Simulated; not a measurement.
**F on Si (111)**

The task, for Si: compare the adsorption sites of F.

Method: DFT PBEsol, scalar-relativistic, plane waves, PAW.

6 further runs of the same task are left out: 3 that didn't finish, 3 set aside as unsound or not needed.

## (1) The system as given

It takes space group P3m1 (No. 156, trigonal). Conventional cell: a = 3.842 Å, b = 3.842 Å, c = 24.058 Å, α = 90.00°, β = 90.00°, γ = 120.00°. Si (site symmetry 3m) is surrounded by 3 Si at 2.35 Å. Si (site symmetry 3m) has 4 Si at 2.35 Å as nearest neighbours. Around Si (site symmetry 3m) lie 4 Si at 2.35 to 2.41 Å. Si (site symmetry 3m) is surrounded by 4 Si at 2.32 to 2.41 Å. Si (site symmetry 3m) is surrounded by 3 Si at 2.32 Å.

Coordinates:

```
Si
1.0
     3.84172    0.00000    0.00000
    -1.92086    3.32702    0.00000
     0.00000    0.00000   24.05768
Si
6
Direct
  0.33333 0.66667 0.35332
  0.00000 0.00000 0.38591
  0.00000 0.00000 0.48370
  0.66667 0.33333 0.51548
  0.66667 0.33333 0.61574
  0.33333 0.66667 0.64376
```

Miller indices refer to the conventional cell of the relaxed bulk, Fd-3m (No. 227): a = 5.433 Å, b = 5.433 Å, c = 5.433 Å, α = 90.00°, β = 90.00°, γ = 90.00°.

It is a (111) slab, 7.1 Å thick as cut, with 17 Å of vacuum; its outer planes are Si (top) and Si (bottom). An earlier relaxation, lower half held, gave -3726.3890 eV, work function 4.81 eV (top face), 4.94 eV (bottom face), dipole along +c 0.009 e·Å per cell.

## (2) F at the top (Si) site

With the adsorbate the run is spin-polarised.

input.yaml

```yaml
crystal:
  lattice:
    - [3.8417168264, 0.0, 0.0]
    - [-1.9208584132, 3.3270243658, 0.0]
    - [0.0, 0.0, 26.0576844708]
  atoms:
    - { symbol: Si, position: [0.3333333333, 0.6666666667, 0.3261993601] }
    - { symbol: Si, position: [0.0, 0.0, 0.3562936366] }
    - { symbol: Si, position: [0.0, 0.0, 0.4465764664] }
    - { symbol: Si, position: [0.6666666667, 0.3333333333, 0.4759187092] }
    - { symbol: Si, position: [0.6666666667, 0.3333333333, 0.5684833002] }
    - { symbol: Si, position: [0.3333333333, 0.6666666667, 0.5943515514] }
    - { symbol: F, position: [0.3333333333, 0.6666666667, 0.6588238955], spin: 1.0 }
basis:
  ecutwfc: 420
kpoints:
  mp_grid: { grid: [9, 9, 1] }
hamiltonian:
  xc: pbesol
scf:
  occupations: { method: gaussian, width: 0.05 }
output:
  forces: true
  eigenvalues: true
  populations: true
  write_density: true
  write_potential: true
  elf: true
  volumetric_format: npy
magnetization:
  spin_polarized: true
relax:
  adjacent_minimum: "off"
  f_tol: 0.03
  max_steps: 70
  constraints: [{ sites: [0, 1, 2] }]
efield:
  axis: 3
  dipole_correction: true
  ramp_width: 0.04
```

On the command line:

```console
dft run input.yaml --threads 1 --pin off --max-ram 2560MiB --backend cpu --events-out ev --progress --plain --runs-dir out
```

Standard output, shortened:

```text
Warning: RAYON_NUM_THREADS=1 ignored (pool sized by the plan → 1); use --threads N
[...]
Pseudopotentials: kind: paw
Pseudopotential: Si, paw, valence charge 4, recommended cutoff 420 eV (normal), Si.paw
Pseudopotential: F, paw, valence charge 7, recommended cutoff 420 eV (normal), F.paw
Functional definition: PBEsol
[...]
Crystal: 7 atoms, lattice volume = 333.056 Å³
Basis set: ecut = 420 eV, 6519 PW (Γ), exchange–correlation on 54×54×360 points (8 copies of the dense FFT grid, shifted against one another)
Bands: 23, of which v1, the nominal top of the filled ones, is band 16 counted from 1 (15 counted from 0)
Symmetry: 6 space group operations
k-points: 12 of 81 (time reversal used)
[...]
Starting moments: Σ|m| = 1 μB on 1 of 7 sites
[...]
SCF iter   1: F=—  HF=-4529.351526 eV  |F-HF|=—  |Δ(HF+E_count)|=         —  Δρ=3.25e-2 (↑1.67e-2 ↓3.25e-2)  dr2=4.17e0  dr2_m=1.07e0  M=0.015 μB ∫|m|=0.175 μB  β_m=0.30  ethr=3.10e-3  p=-0.000 e·Å  D=-3.09e-7 V/Å  ΔV_dip=0.00 eV  dr2_dipole=2.49e-1  V_vac-E_F(+/−)=6.35/6.35 eV  [...]
spin=Collinear: LDOS preconditioning applied to the charge; magnetization (m = ρ↑ − ρ↓) channel mixes plain (no charge-response kernel on spin).
[...]
spin-set hold released at iteration 8 (site moments contracting): the magnetisation degrees of freedom join the quasi-Newton model from the next iteration; the mixer history was flushed
[...]
density mixer auto → msr1: a metal under ldos (density of states about μ 0.58 of a free-electron gas's, 14 screened modes)
[...]
WARN: The output density's exchange-correlation potential varies sharply where the density is thin. Do not read a vacuum level from v_tot or v_xc, or from such a field of the output density. On a cell that repeats whose density bears no net charge and no dipole along the vacuum's axis use [...]
Work function:   Φ+ = 6.3654 eV   Φ− = 4.6450 eV
Levels:          The Fermi level and band energies are counted from a zero that moves with the ramp; work functions are not
[...]
--- Forces (eV/Å), atoms counted from 1 ---
  atom   1  Si     0.00000000    -0.00000000     0.45244920
  atom   2  Si    -0.00000000     0.00000000    -0.54092992
  atom   3  Si     0.00000000    -0.00000000     0.09044101
  atom   4  Si    -0.00000000     0.00000000     0.00679112
  atom   5  Si     0.00000000    -0.00000000     0.00982554
  atom   6  Si    -0.00000000     0.00000000    -0.00456941
  atom   7  F      0.00000000    -0.00000000    -0.01403048
[...]
--- Band table (eV; the first three rows and the last of 24) ---
[... band rows left out ...]
[...]
--- Relaxed structure (5 steps of the walk, 5 accepted, 0 SCFs on fresh bases) ---
  F+E_penalty+E_count = -4528.72052776 eV   max|allowed force component| = 1.403e-2 eV/Å
  atoms:
    - { symbol: Si, position: [0.33333333333333337, 0.6666666666666667, 0.3261993601] }
    - { symbol: Si, position: [5.286776307661902e-18, -9.251858538569899e-17, 0.3562936366] }
    - { symbol: Si, position: [5.286776307661902e-18, -9.251858538569899e-17, 0.4465764664] }
    - { symbol: Si, position: [0.6666666666666667, 0.33333333333333326, 0.476393810941765] }
    - { symbol: Si, position: [0.6666666666666667, 0.33333333333333326, 0.5667722186302895] }
    - { symbol: Si, position: [0.33333333333333337, 0.6666666666666667, 0.5958914868395262] }
    - { symbol: F, position: [0.33333333333333337, 0.6666666666666667, 0.6577490608554363] }
--- Löwdin populations: 7 sites ---
  site symbol       q [e]    m [muB]
     0     Si      3.9475     0.7598
     1     Si      3.9673     0.0042
     2     Si      3.9491     0.1240
     3     Si      3.9677     0.0465
     4     Si      4.0948     0.0298
     5     Si      3.2998     0.0139
     6      F      7.4305     0.0041
  spilling = 0.011076 (of n_electrons = 31.000000)
```

Caution: the run may have ended on a state that is not the lowest.

Run time: 2.8 min. Hardware: 1 thread of Intel Xeon Platinum 8375C at 2.90GHz (Ice Lake), shared host; peak memory 0.77 GiB.

The steps of the relaxation:

| step | energy from step 1 (eV/cell) | largest force component (eV/Å) |
| --- | --- | --- |
| 1 | 0.0000 | 2.1216 |
| 2 | -0.0633 | 1.2226 |
| 3 | -0.0884 | 0.4206 |
| 4 | -0.0914 | 0.0187 |
| 5 | -0.0914 | 0.0140 |

Step 1 is the start.

The cell repeats along c, and a dipole correction in the vacuum removes the field between the copies.

Atoms 1, 2, 3 (counted from 1; the input counts from 0) are held at their places.

Read from this run: gap on the mesh 0.21 eV (a mesh can miss band crossings, so it may be none); dipole along +c -0.122 e·Å per cell.

By site:

| atom | moment in the atom's sphere (μB) | Löwdin electrons |
| --- | --- | --- |
| Si1 | 0.23 | 3.95 |
| Si2 | 0.03 | 3.97 |
| Si3 | 0.06 | 3.95 |
| Si4 | 0.02 | 3.97 |
| Si5 | 0.01 | 4.09 |
| Si6 | 0.00 | 3.30 |
| F7 | 0.00 | 7.43 |

The Löwdin counts miss 0.34 of the 31 electrons, which the atomic orbitals do not span, so they are no charges.

Density in a lattice plane of the grid's cell (edges 3.84 and 26.06 Å, at 0.667 of the third edge), which holds Si and F.

Ten even steps from ' ' (0.00 e/Å³) to '@' (9.89 e/Å³):
```
            
            
            
            
            
            
  ..@@..    
            
            
            
            
            
            
            
            
            
            
            
            
            
```
Columns run along the first of these edges and rows up along the second, over one cell in 6 and 20 even steps from the bottom left corner. Atoms in the plane (fractional): Si at (0.33, 0.33), Si at (0.33, 0.60), F at (0.33, 0.66).

ELF in the same plane.

Ten even steps from '0' (0.00) to '9' (0.93):
```
000000
000000
000000
000000
000000
034300
185810
853585
542454
400046
820289
200023
873785
699961
179710
001000
000000
000000
000000
000000
```
Columns run along the first of these edges and rows up along the second, over one cell in 6 and 20 even steps from the bottom left corner. Atoms in the plane (fractional): Si at (0.33, 0.33), Si at (0.33, 0.60), F at (0.33, 0.66).

Both are smooth fields of the valence electrons: close to the nuclei they are not physical.

Spin density (up less down) in a lattice plane of the grid's cell (edges 3.84 and 26.06 Å, at 0.667 of the third edge), which holds Si and F.

Ten even steps from '0' (0.00 e/Å³) to '9' (0.19 e/Å³):
```
000000
000000
000000
000000
000000
000000
000000
000000
000000
000000
000000
000000
012100
059510
000000
000000
000000
000000
000000
000000
```
Columns run along the first of these edges and rows up along the second, over one cell in 6 and 20 even steps from the bottom left corner. Atoms in the plane (fractional): Si at (0.33, 0.33), Si at (0.33, 0.60), F at (0.33, 0.66).

The highest ELF values outside the cores: 0.96 on the Si–Si line, 1.2 Å from Si; 0.95 beside Si, off the lines to its neighbours, 1.1 Å from Si; 0.84 in the shell around F, 0.6 Å from F.

## (3) F at the hollow (nearest Si) site

Changes to input.yaml since step 2:

```diff
@@ -12,3 +12,3 @@
     - { symbol: Si, position: [0.3333333333, 0.6666666667, 0.5943515514] }
-    - { symbol: F, position: [0.3333333333, 0.6666666667, 0.6588238955], spin: 1.0 }
+    - { symbol: F, position: [0.0, 0.0, 0.556742684], spin: 1.0 }
 basis:
```

On the command line:

```console
dft run input.yaml --threads 1 --pin off --max-ram 2560MiB --backend cpu --events-out ev --progress --plain --runs-dir out
```

Standard output:

```text
Warning: RAYON_NUM_THREADS=1 ignored (pool sized by the plan → 1); use --threads N
Engine: dft, x86_64-unknown-linux-gnu
Pseudopotentials: kind: paw
Pseudopotential: Si, paw, valence charge 4, recommended cutoff 420 eV (normal), Si.paw
Pseudopotential: F, paw, valence charge 7, recommended cutoff 420 eV (normal), F.paw
Functional definition: PBEsol
  exchange = pbesol_x
  correlation = pbesol_c
Crystal: 7 atoms, lattice volume = 333.056 Å³
Basis set: ecut = 420 eV, 6519 PW (Γ), exchange–correlation on 54×54×360 points (8 copies of the dense FFT grid, shifted against one another)
Bands: 23, of which v1, the nominal top of the filled ones, is band 16 counted from 1 (15 counted from 0)
Symmetry: 6 space group operations
k-points: 12 of 81 (time reversal used)
Non-local potential: Si, projectors of the file, l = 0: 2, l = 1: 2, l = 2: 2
Non-local potential: F, projectors of the file, l = 0: 2, l = 1: 2, l = 2: 1
PAW form: soft (Blöchl's): semilocal exchange-correlation on the pseudo side does not see the compensation charge
PAW frozen core: Si, regenerated for the run's functional, and the local potential with it (the file was generated under x = pbe(κ = 0.804, μ = 0.2195149727645171), c = pbe(β = 0.06672455060314922))
PAW frozen core: F, regenerated for the run's functional, and the local potential with it (the file was generated under x = pbe(κ = 0.804, μ = 0.2195149727645171), c = pbe(β = 0.06672455060314922))
PAW one-centre angular grid: Si, 110 points (default); XC on 64 Gauss nodes
PAW one-centre angular grid: F, 110 points (default); XC on 64 Gauss nodes
Initial density: superposition of atomic densities (neutral atoms: chi_scale 0, normalization atom)
Starting moments: Σ|m| = 1 μB on 1 of 7 sites
Initial wavefunctions: pseudopotential atomic-orbital guess
Functional: x = pbesol(κ = 0.804, μ = 0.12345679012345678), c = pbesol(β = 0.046)
SCF iter   1: F=—  HF=-4526.331015 eV  |F-HF|=—  |Δ(HF+E_count)|=         —  Δρ=3.30e-2 (↑1.65e-2 ↓3.30e-2)  dr2=7.55e0  dr2_m=1.01e0  M=0.130 μB ∫|m|=0.251 μB  β_m=0.30  ethr=3.10e-3  p=-0.000 e·Å  D=-7.79e-8 V/Å  ΔV_dip=0.00 eV  dr2_dipole=4.01e-1  V_vac-E_F(+/−)=6.43/6.43 eV  ⟨swp⟩=10.5  Hψ=4147  notcnv=0  defer=2
efield: sawtooth ramp at fractional position 0.9403 (placed from the atoms, in the widest stretch of the axis that holds none; the zero of the levels goes with the place), width 0.0400; the density the first Hamiltonian is built on has a dipole p = -0.000 e·Å; the dipole correction subtracts the counter field D = -7.79e-8 V/Å, which shifts the + side's vacuum level by +0.00 eV against the − side's; the planar-averaged density in the ramp window peaks in size at 2.3e-7 e/Å³
preconditioner: auto → LDOS  [metal: Δε(μ)=0.018 eV  Ē_g=8.416 eV  σ=0.050 eV  W_gap=0.20  n_scr=14 (ndim 8)  ℏωp=11.0 eV  f_vac=0.560  D(μ)=10.18/eV (n_scr^D=84)]
spin=Collinear: LDOS preconditioning applied to the charge; magnetization (m = ρ↑ − ρ↓) channel mixes plain (no charge-response kernel on spin).
SCF iter   2: F=—  HF=-4525.772119 eV  |F-HF|=—  |Δ(HF+E_count)|=   5.59e-1  Δρ=2.36e-2 (↑1.14e-2 ↓2.36e-2)  dr2=4.86e0  dr2_m=5.31e-1  M=0.184 μB ∫|m|=0.267 μB  β_m=0.30  ethr=3.10e-3  p=0.012 e·Å  D=6.65e-3 V/Å  ΔV_dip=-0.17 eV  dr2_dipole=3.54e-1  V_vac-E_F(+/−)=6.07/6.24 eV  ⟨swp⟩=2.4  Hψ=987  notcnv=0  defer=31  κ⁻¹=1.0e0(r=1)
SCF iter   3: F=—  HF=-4525.317327 eV  |F-HF|=—  |Δ(HF+E_count)|=   4.55e-1  Δρ=1.35e-2 (↑1.35e-2 ↓8.34e-3)  dr2=3.64e0  dr2_m=2.41e-1  M=0.125 μB ∫|m|=0.216 μB  β_m=0.30  ethr=3.10e-3  p=0.047 e·Å  D=2.54e-2 V/Å  ΔV_dip=-0.66 eV  dr2_dipole=8.00e-1  V_vac-E_F(+/−)=4.87/5.53 eV  ⟨swp⟩=3.1  Hψ=1171  notcnv=0  defer=31  κ⁻¹=1.6e-2(r=2)
SCF iter   4: F=—  HF=-4525.223824 eV  |F-HF|=—  |Δ(HF+E_count)|=   9.35e-2  Δρ=8.49e-3 (↑8.49e-3 ↓7.51e-3)  dr2=1.53e0  dr2_m=1.52e-1  M=0.060 μB ∫|m|=0.154 μB  β_m=0.30  ethr=3.10e-3  p=0.050 e·Å  D=2.70e-2 V/Å  ΔV_dip=-0.70 eV  dr2_dipole=2.66e-1  V_vac-E_F(+/−)=4.89/5.60 eV  ⟨swp⟩=1.2  Hψ=741  notcnv=0  defer=46  κ⁻¹=4.4e-3(r=3)
[... 38 lines left out ...]
SCF converged after 7 iterations
Magnetization: 0.8857 μB (15.9428 up, 15.0572 down)
Absolute magnetization: 0.9027 μB (∫|ρ↑−ρ↓|, with the PAW one-centre terms)
Spin contamination: 0.0159 ħ² per cell (⟨S²⟩ above its minimum at these occupations)
Per-site moments (μB) at R_I (Å): [(0.18973683359560256, 0.9704316144465518), (0.0277582345839666, 0.9704316144465518), (0.041427062223517996, 0.9657895961640839), (0.03328384538323431, 0.9657895961640839), (0.00853012352094719, 0.9434472300047109), (0.015640546911666834, 0.9434472300047109), (0.02972939855173389, 0.9805173785939109)]
Free energy (F): -4525.473637 eV
Harris-Foulkes:  -4525.473637 eV  (|F-HF|=3.81e-9)
Internal energy: -4525.470011 eV  (E = F + TS)
E sigma→0 (E₀):  -4525.471824 eV
Entropy (-TS):   -0.003626 eV (-0.518 meV/atom)
Fermi energy:    -0.301523 eV
Dipole field:    D = 0.032554 V/Å  (p = 0.059918 e·Å, saw-weighted, corrected)
Work function:   Φ+ = 3.8502 eV   Φ− = 4.6985 eV
Levels:          The Fermi level and band energies are counted from a zero that moves with the ramp; work functions are not
--- Per-component energies (eV) ---
  E_band       = -196.850262
  E_kinetic    = 448.308424
  E_local      = -14295.513498  (includes V_loc(G=0)·N_el)
  E_nonlocal   = 231.478716
  E_hartree    = 6940.113732
  E_xc         = -406.329868
  E_vxc        = -381.683053  (∫ρ·V_xc dr)
  E_paw        = -3185.926282  (= ΣΔE_a)
  E_vpaw       = -79.172159  (= ΣTr[D̂ρ^β])
  E_aug_tail   = 0.002054  (compensation charges beyond the density's cutoff)
  E_efield     = 0.000975  (sawtooth field / dipole correction)
  E_vefield    = -0.500821  (∫n·V_field dr)
  E_ewald      = 5742.163930
  E_core_change = 0.231807  (= ΣΔE_core)
  E_smearing   = -0.003626  (= −TS)
  E_closure    = -0.000000  (closes the sum)
  Σ components = -4525.473637   (vs F -4525.473637, Δ=0.00e0)
--- Forces (eV/Å), atoms counted from 1 ---
  atom   1  Si     0.00000000    -0.00000000     0.50274253
  atom   2  Si     0.00000000     0.00000000    -0.78857141
  atom   3  Si     0.00000000    -0.00000000     0.29250062
  atom   4  Si     0.00000000     0.00000000    -0.00134314
  atom   5  Si     0.00000000    -0.00000000    -0.00253662
  atom   6  Si    -0.00000000     0.00000000    -0.00566250
  atom   7  F      0.00000000    -0.00000000     0.00283525
  max |Σ_I F_I| component: 3.53e-5 eV/Å
--- Band table (eV; the first three rows and the last of 24) ---
[... band rows left out ...]
--- Relaxed structure (6 steps of the walk, 6 accepted, 0 SCFs on fresh bases) ---
  F+E_penalty+E_count = -4525.47363689 eV   max|allowed force component| = 5.663e-3 eV/Å
  atoms:
    - { symbol: Si, position: [0.33333333333333337, 0.6666666666666667, 0.3261993601] }
    - { symbol: Si, position: [0.0, 0.0, 0.3562936366] }
    - { symbol: Si, position: [0.0, 0.0, 0.4465764664] }
    - { symbol: Si, position: [0.6666666666666667, 0.33333333333333337, 0.47534923415300473] }
    - { symbol: Si, position: [0.6666666666666667, 0.33333333333333337, 0.5725004527823019] }
    - { symbol: Si, position: [0.33333333333333337, 0.6666666666666667, 0.5939169322964651] }
    - { symbol: F, position: [-1.9029881263803584e-33, -1.466482354601439e-33, 0.539698417362286] }
--- Löwdin populations: 7 sites ---
  site symbol       q [e]    m [muB]
     0     Si      3.9295     0.6138
     1     Si      3.9920     0.0091
     2     Si      3.8785     0.0771
     3     Si      3.8461     0.0701
     4     Si      3.7698     0.0159
     5     Si      3.7177     0.0567
     6      F      7.5078     0.0293
  spilling = 0.011567 (of n_electrons = 31.000000)
```

Wall time 2.6 min (1 thread of Intel Xeon Platinum 8375C at 2.90GHz (Ice Lake), shared host); peak memory 0.63 GiB.

Relaxation path:

```csv
step,energy from step 1 (eV/cell),largest force component (eV/Å)
1,0.0000,0.8704
2,-0.1006,0.9127
3,-0.2571,0.2456
4,-0.2746,0.1483
5,-0.2767,0.0335
6,-0.2768,0.0057
```

Step 1 is the start.

From the log: work function 3.85 eV (top face), 4.70 eV (bottom face); dipole along +c 0.060 e·Å per cell.

Plane-averaged electrostatic potential energy of an electron across the slab, counted from the Fermi level:

z (Å), V (eV) and a bar:
```
     2.61       4.70 ##############################
     2.90       4.70 ##############################
     3.47       4.70 ##############################
     3.76       4.70 ##############################
     4.05       4.70 ##############################
     4.63       4.70 ##############################
     4.92       4.70 ##############################
     5.21       4.69 ##############################
     5.79       4.67 ##############################
     6.08       4.64 ##############################
     6.37       4.57 ##############################
     6.95       4.11 #############################
     7.24       3.46 ############################
     7.53       2.13 ##########################
     8.11      -4.85 ##############
     8.40      -8.41 ########
     8.69     -10.81 ####
     9.26      -9.66 ######
     9.55      -6.66 ###########
     9.84      -2.40 ##################
    10.42       2.24 ##########################
    10.71       1.51 #########################
    11.00      -1.41 ####################
    11.58      -9.14 #######
    11.87     -11.43 ###
    12.16     -11.45 ###
    12.45      -9.19 #######
    13.03      -1.35 ####################
    13.32       1.48 #########################
    13.61       0.38 #######################
    14.19      -5.03 ##############
    14.48      -7.91 #########
    14.77     -10.37 #####
    15.35     -13.22 
    15.63      -9.57 ######
    15.92      -4.95 ##############
    16.50       1.75 #########################
    16.79       2.86 ###########################
    17.08       3.39 ############################
    17.66       3.75 ############################
    17.95       3.80 ############################
    18.24       3.83 #############################
    18.82       3.84 #############################
    19.11       3.85 #############################
    19.40       3.85 #############################
    19.98       3.85 #############################
    20.27       3.85 #############################
    20.56       3.85 #############################
    21.14       3.85 #############################
    21.43       3.85 #############################
```

Per atom:

| atom | moment in the atom's sphere (μB) | Löwdin electrons |
| --- | --- | --- |
| Si1 | 0.19 | 3.93 |
| Si2 | 0.03 | 3.99 |
| Si3 | 0.04 | 3.88 |
| Si4 | 0.03 | 3.85 |
| Si5 | 0.01 | 3.77 |
| Si6 | 0.02 | 3.72 |
| F7 | 0.03 | 7.51 |

The Löwdin counts miss 0.36 of the 31 electrons, which the atomic orbitals do not span, so they are no charges.

Density in a lattice plane of the grid's cell (edges 3.84 and 26.06 Å, at 0.000 of the third edge), which holds Si and F.

Values in e/Å³, 12 rows by 6 columns:
```
0.00 0.00 0.00 0.00 0.00 0.00
0.00 0.00 0.00 0.00 0.00 0.00
0.00 0.00 0.00 0.00 0.00 0.00
0.00 0.00 0.01 0.01 0.01 0.00
0.14 0.12 0.33 0.63 0.33 0.12
0.31 0.17 0.12 0.14 0.12 0.17
0.50 0.33 0.11 0.06 0.11 0.33
0.27 0.40 0.30 0.23 0.30 0.40
0.00 0.00 0.01 0.01 0.01 0.00
0.00 0.00 0.00 0.00 0.00 0.00
0.00 0.00 0.00 0.00 0.00 0.00
0.00 0.00 0.00 0.00 0.00 0.00
```
Columns run along the first of these edges and rows up along the second, over one cell in 6 and 12 even steps from the bottom left corner. Atoms in the plane (fractional): Si at (0.00, 0.36), Si at (0.00, 0.45), F at (1.00, 0.54).

ELF in the same plane.

Ten even steps from ' ' (0.00) to '@' (0.96):
```
            
            
            
            
            
            
    ::--::  
  ..%%@@%%..
**##..**..##
::..::==::..
++**%%++%%**
@@%%::  ::%%
==**%%==%%**
::--++**++--
    ..::..  
            
            
            
            
            
```
Columns run along the first of these edges and rows up along the second, over one cell in 6 and 20 even steps from the bottom left corner. Atoms in the plane (fractional): Si at (0.00, 0.36), Si at (0.00, 0.45), F at (1.00, 0.54).

Both are smooth fields of the valence electrons: close to the nuclei they are not physical.

Spin density (up less down) in a lattice plane of the grid's cell (edges 3.84 and 26.06 Å, at 0.000 of the third edge), which holds Si and F.

Ten even steps from ' ' (0.00 e/Å³) to '@' (0.08 e/Å³):
```
            
            
            
            
            
            
            
            
@@          
            
            
--..      ..
            
    ..--..  
            
            
            
            
            
            
```
Columns run along the first of these edges and rows up along the second, over one cell in 6 and 20 even steps from the bottom left corner. Atoms in the plane (fractional): Si at (0.00, 0.36), Si at (0.00, 0.45), F at (1.00, 0.54).

Outside the cores ELF peaks at 0.97 on the Si–Si line, 1.1 Å from Si; 0.93 beside Si, off the lines to its neighbours, 1.1 Å from Si; 0.81 in the shell around F, 0.6 Å from F.

(Part 1 of 2 ends here.)
